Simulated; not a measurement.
# C₂H₃BF₃N: one molecule under many settings, part 2 of 2

Gaussian basis; the settings change from run to run. Earlier steps stand in the parts before.

**7. r2SCAN0/x2c-TZVPPall**

Set apart from the defaults: coordinates scaled by 0.96, high accuracy, the search for lower states set to off.

in.yaml

```yaml
crystal:
  periodic: [false, false, false]
  atoms:
    - {symbol: C, position_ang: [0.810469, -1.359173, 1.284343]}
    - {symbol: C, position_ang: [0.263728, -0.436838, 0.408746]}
    - {symbol: N, position_ang: [-0.168571, 0.292415, -0.283487]}
    - {symbol: B, position_ang: [-0.837861, 1.422588, -1.352999]}
    - {symbol: F, position_ang: [0.211217, 1.855729, -1.981685]}
    - {symbol: F, position_ang: [-1.396713, 2.266365, -0.541083]}
    - {symbol: F, position_ang: [-1.649821, 0.689003, -2.050128]}
    - {symbol: H, position_ang: [1.850583, -1.383210, 1.164548]}
    - {symbol: H, position_ang: [0.580665, -1.087212, 2.269227]}
    - {symbol: H, position_ang: [0.416078, -2.308720, 1.085395]}
basis:
  gaussian: {orbitals: x2c-TZVPPall}
hamiltonian: {xc: {name: r2SCAN0}}
accuracy: high
scf: {lower_state_search: off}
output: {forces: true}
```

On the command line:

```
$ dft run in.yaml --threads 4 --pin off --events-out ev --progress --plain --max-ram 10444MiB
```

Output (excerpt; [...] marks lines left out):

```text
Functional definition: r2SCAN0
  name "r2SCAN0"
  cite "Bursch, Neugebauer, Ehlert & Grimme, J. Chem. Phys. 156, 134105 (2022) doi:10.1063/5.0086040"
  cite "Furness, Kaplan, Ning, Perdew & Sun, J. Phys. Chem. Lett. 11, 8208 (2020) doi:10.1021/acs.jpclett.0c02405"
  cite "Furness, Kaplan, Ning, Perdew & Sun, J. Phys. Chem. Lett. 11, 9248 (2020) doi:10.1021/acs.jpclett.0c03077"
  parent r2scan
[...]
4439 factors; integrals over basis functions are off by at most 2.8e-8 eV
[...]
mean field -12450.92408229 eV, -457.5630204846 hartree, gradient 1.9e-8 eV, S^2 0.000000; 0 other end points of the search recorded, 0 dependent functions left out
[...]
reference -12450.92408324 eV, -457.5630205197 hartree; 27, 27 occupied and 232, 232 virtual orbitals, 4439 factors
Total energy: -12450.92408324 eV, -457.5630205197 hartree
Relativity: scalar
[...]
Atom 1 at     0.263728    -0.436838     0.408746 Å, force     1.547035    -2.610148     2.476716 eV/Å
Atom 2 at    -0.168571     0.292415    -0.283487 Å, force    -2.085402     3.517881    -3.339676 eV/Å
Atom 3 at    -0.837861     1.422588    -1.352999 Å, force     0.442018    -0.747167     0.706104 eV/Å
Atom 4 at     0.211217     1.855729    -1.981685 Å, force     2.277994     1.039576    -1.468619 eV/Å
Atom 5 at    -1.396713     2.266365    -0.541083 Å, force    -1.285557     1.949595     1.723915 eV/Å
Atom 6 at    -1.649821     0.689003    -2.050128 Å, force    -1.846579    -1.546348    -1.620395 eV/Å
Atom 7 at     1.850583    -1.383210     1.164548 Å, force     1.499029    -0.094251    -0.111224 eV/Å
Atom 8 at     0.580665    -1.087212     2.269227 Å, force    -0.287428     0.322153     1.442876 eV/Å
Atom 9 at     0.416078    -2.308720     1.085395 Å, force    -0.519052    -1.396214    -0.222553 eV/Å
Dipole moment:     0.694506    -1.172104     1.111057 e Å
Checks for a lower state left out: stability, starts, cluster_reference, orbital_swaps, neighbouring_geometries, increment
```

Wall time 7.5 s (4 threads of AMD EPYC 9R45, shared host); peak memory 1.7 GiB.

Largest force 5.280 eV/Å, dipole 8.44 D.

**8. wB97M-V/6-31++G****

Set apart from the defaults: high accuracy.

in.yaml

```yaml
crystal:
  periodic: [false, false, false]
  atoms:
    - {symbol: C, position_ang: [0.844239, -1.415806, 1.337858]}
    - {symbol: C, position_ang: [0.274717, -0.455040, 0.425777]}
    - {symbol: N, position_ang: [-0.175594, 0.304599, -0.295299]}
    - {symbol: B, position_ang: [-0.872772, 1.481862, -1.409374]}
    - {symbol: F, position_ang: [0.220018, 1.933051, -2.064255]}
    - {symbol: F, position_ang: [-1.454909, 2.360797, -0.563628]}
    - {symbol: F, position_ang: [-1.718564, 0.717712, -2.135550]}
    - {symbol: H, position_ang: [1.927690, -1.440844, 1.213070]}
    - {symbol: H, position_ang: [0.604859, -1.132513, 2.363779]}
    - {symbol: H, position_ang: [0.433415, -2.404917, 1.130620]}
basis:
  gaussian: {orbitals: "6-31++G**"}
hamiltonian: {xc: {name: wB97M-V}}
accuracy: high
output: {forces: true}
```

The command is unchanged.

Output (excerpt; [...] marks lines left out):

```text
Functional definition: wB97M-V
  name "wB97M-V"
  cite "Mardirossian & Head-Gordon, J. Chem. Phys. 144, 214110 (2016) doi:10.1063/1.4952647"
  cite "Becke, J. Chem. Phys. 107, 8554 (1997) doi:10.1063/1.475007"
  cite "Vydrov & Van Voorhis, J. Chem. Phys. 133, 244103 (2010) doi:10.1063/1.3521275"
  # Of w^i u^j: cxij and so on, Table III.
[...]
  gx(w, u) = 1 - cx + cx01*u + cx10*w
  gss(w, u) = css00 + css04*u^4 + css10*w + css20*w^2 + css43*w^4*u^3
  gos(w, u) = cos00 + cos10*w + (cos20 + cos21*u)*w^2 + (cos60 + cos61*u)*w^6
[...]
      + integral(e_c_pw_mod_opposite_spin*gos(b97_w_opposite, b97_u_opposite)) + vv10(b, c)
3159 factors; integrals over basis functions are off by at most 9.2e-9 eV
568 factors; integrals over basis functions are off by at most 5.7e-9 eV
[...]
Atom 0 at     0.844239    -1.415806     1.337858 Å, force     0.203733    -0.343693     0.326173 eV/Å
Atom 1 at     0.274717    -0.455040     0.425777 Å, force     0.220615    -0.372502     0.352988 eV/Å
Atom 2 at    -0.175594     0.304599    -0.295299 Å, force    -0.398733     0.673119    -0.637812 eV/Å
Atom 3 at    -0.872772     1.481862    -1.409374 Å, force     0.069637    -0.118141     0.111382 eV/Å
Atom 4 at     0.220018     1.933051    -2.064255 Å, force     0.444725     0.166063    -0.248198 eV/Å
Atom 5 at    -1.454909     2.360797    -0.563628 Å, force    -0.224072     0.336948     0.350887 eV/Å
Atom 6 at    -1.718564     0.717712    -2.135550 Å, force    -0.329251    -0.319285    -0.276667 eV/Å
Atom 7 at     1.927690    -1.440844     1.213070 Å, force     0.026012    -0.002487    -0.001098 eV/Å
Atom 8 at     0.604859    -1.132513     2.363779 Å, force    -0.004333     0.004577     0.025323 eV/Å
Atom 9 at     0.433415    -2.404917     1.130620 Å, force    -0.008333    -0.024600    -0.002979 eV/Å
Dipole moment:     0.719987    -1.215119     1.151803 e Å
```

It took 13 s on 4 threads of AMD EPYC 9R45, shared host; peak memory 1.2 GiB.

Largest force 1.009 eV/Å, dipole 8.75 D.

**9. PBE0/ANO-RCC-VTZP**

This run has unrestricted orbitals, D4 dispersion.

Edit in.yaml of step 8 so:

```diff
@@ -14,5 +14,4 @@
 basis:
-  gaussian: {orbitals: "6-31++G**"}
-hamiltonian: {xc: {name: wB97M-V}}
-accuracy: high
-output: {forces: true}
+  gaussian: {orbitals: ANO-RCC-VTZP}
+magnetization: {spin_polarized: true, initial_magnetization: 0}
+hamiltonian: {xc: {name: PBE0}, dispersion: d4}
```

Same command.

Output:

```text
Functional definition: PBE0
  name "PBE0"
  cite "Adamo & Barone, J. Chem. Phys. 110, 6158 (1999) doi:10.1063/1.478522"
  cite "Perdew, Burke & Ernzerhof, Phys. Rev. Lett. 77, 3865 (1996) doi:10.1103/PhysRevLett.77.3865"
  parent pbe
  parameter a = 0.25
  parameter kappa = 0.804
  parameter beta = 0.06672455060314922
  exchange = (1 - a)*pbe_x(kappa = kappa, mu = beta*pi^2/3) + a*exact_x
  correlation = pbe_c(beta = beta)
1763 factors; their error is unknown
mean field evaluation 1: about -12439.6204 eV, gradient 4.5e1 eV
mean field evaluation 2: about -12436.2233 eV, gradient 5.6e1 eV
mean field evaluation 4: about -12446.1765 eV, gradient 4.0e0 eV
mean field evaluation 8: about -12446.2277 eV, gradient 3.4e-2 eV
mean field evaluation 16: about -12446.2567 eV, gradient 4.8e-5 eV
mean field -12446.25669489 eV, -457.3914971615 hartree, gradient 4.8e-5 eV, S^2 0.000000; 0 other end points of the search recorded, 0 dependent functions left out
reference -12446.25674377 eV, -457.3914989575 hartree; 27, 27 occupied and 225, 225 virtual orbitals, 1763 factors
Total energy: -12446.39461563 eV, -457.3965656552 hartree
Relativity: scalar
```

It took 3.4 s on 4 threads of AMD EPYC 9R45, shared host; peak memory 1.2 GiB.

⟨S²⟩ 0.000.

**10. r2SCAN0/ANO-RCC-VTZP**

This run has the search for lower states set to off.

Edit in.yaml of step 9 so:

```diff
@@ -15,3 +15,3 @@
   gaussian: {orbitals: ANO-RCC-VTZP}
-magnetization: {spin_polarized: true, initial_magnetization: 0}
-hamiltonian: {xc: {name: PBE0}, dispersion: d4}
+hamiltonian: {xc: {name: r2SCAN0}}
+scf: {lower_state_search: off}
```

Same command.

Output (excerpt; [...] marks lines left out):

```text
Functional definition: r2SCAN0
  name "r2SCAN0"
  cite "Bursch, Neugebauer, Ehlert & Grimme, J. Chem. Phys. 156, 134105 (2022) doi:10.1063/5.0086040"
  cite "Furness, Kaplan, Ning, Perdew & Sun, J. Phys. Chem. Lett. 11, 8208 (2020) doi:10.1021/acs.jpclett.0c02405"
  cite "Furness, Kaplan, Ning, Perdew & Sun, J. Phys. Chem. Lett. 11, 9248 (2020) doi:10.1021/acs.jpclett.0c03077"
  parent r2scan
[...]
1763 factors; their error is unknown
[...]
mean field -12451.87071755 eV, -457.5978086890 hartree, gradient 5.9e-6 eV, S^2 0.000000; 0 other end points of the search recorded, 0 dependent functions left out
reference -12451.87073479 eV, -457.5978093224 hartree; 27, 27 occupied and 225, 225 virtual orbitals, 1763 factors
Total energy: -12451.87073479 eV, -457.5978093224 hartree
Relativity: scalar
Checks for a lower state left out: stability, starts, cluster_reference, orbital_swaps, neighbouring_geometries, increment
```

It took 1.9 s on 4 threads of AMD EPYC 9R45, shared host; peak memory 0.72 GiB.

**11. The runs in one table**

```
               level  charge  multiplicity  geometry  functions  energy (eV)    time
 revPBE0/aug-cc-pVDZ       0             1   relaxed        188   -12440.093  0.85 s
        B2PLYP/6-31G       1             2   relaxed         69   -12414.902   6.5 s
    revPBE/6-31++G**       0             1   relaxed        151   -12440.898  0.65 s
   SPW92/aug-cc-pVDZ       1             2    shaken        188   -12341.360   4.5 s
     PBE/def2-mTZVPP       0             1    scaled        168   -12433.380   0.9 s
r2SCAN0/x2c-TZVPPall       0             1    scaled        259   -12450.924   7.5 s
   wB97M-V/6-31++G**       0             1   relaxed        151   -12441.723    13 s
   PBE0/ANO-RCC-VTZP       0             1   relaxed        252   -12446.395   3.4 s
r2SCAN0/ANO-RCC-VTZP       0             1   relaxed        252   -12451.871   1.9 s
```

**12. Results**

What follows sums up all 2 parts.

| quantity | value |
| --- | --- |
| runs | 9 |
| quickest | revPBE/6-31++G**, 0.65 s |
| slowest | wB97M-V/6-31++G**, 13 s |
| spread of total energies, same state and geometry | 11.8 eV |
| dipole, same state and geometry | 8.50 to 8.75 D |

In words: Run time spans a factor of 20, from revPBE/6-31++G** to wB97M-V/6-31++G**. The jobs differ in tasks and options as well as level. Total energies at one charge and spin differ by 12 eV between levels, so only differences within one level mean anything. At the PBE0-D4/def2-TZVP geometry and in the same state, runs without warnings or point charges leave forces up to 3.00 eV/Å (revPBE/6-31++G**), against 8.7 eV/Å where the atoms were moved.
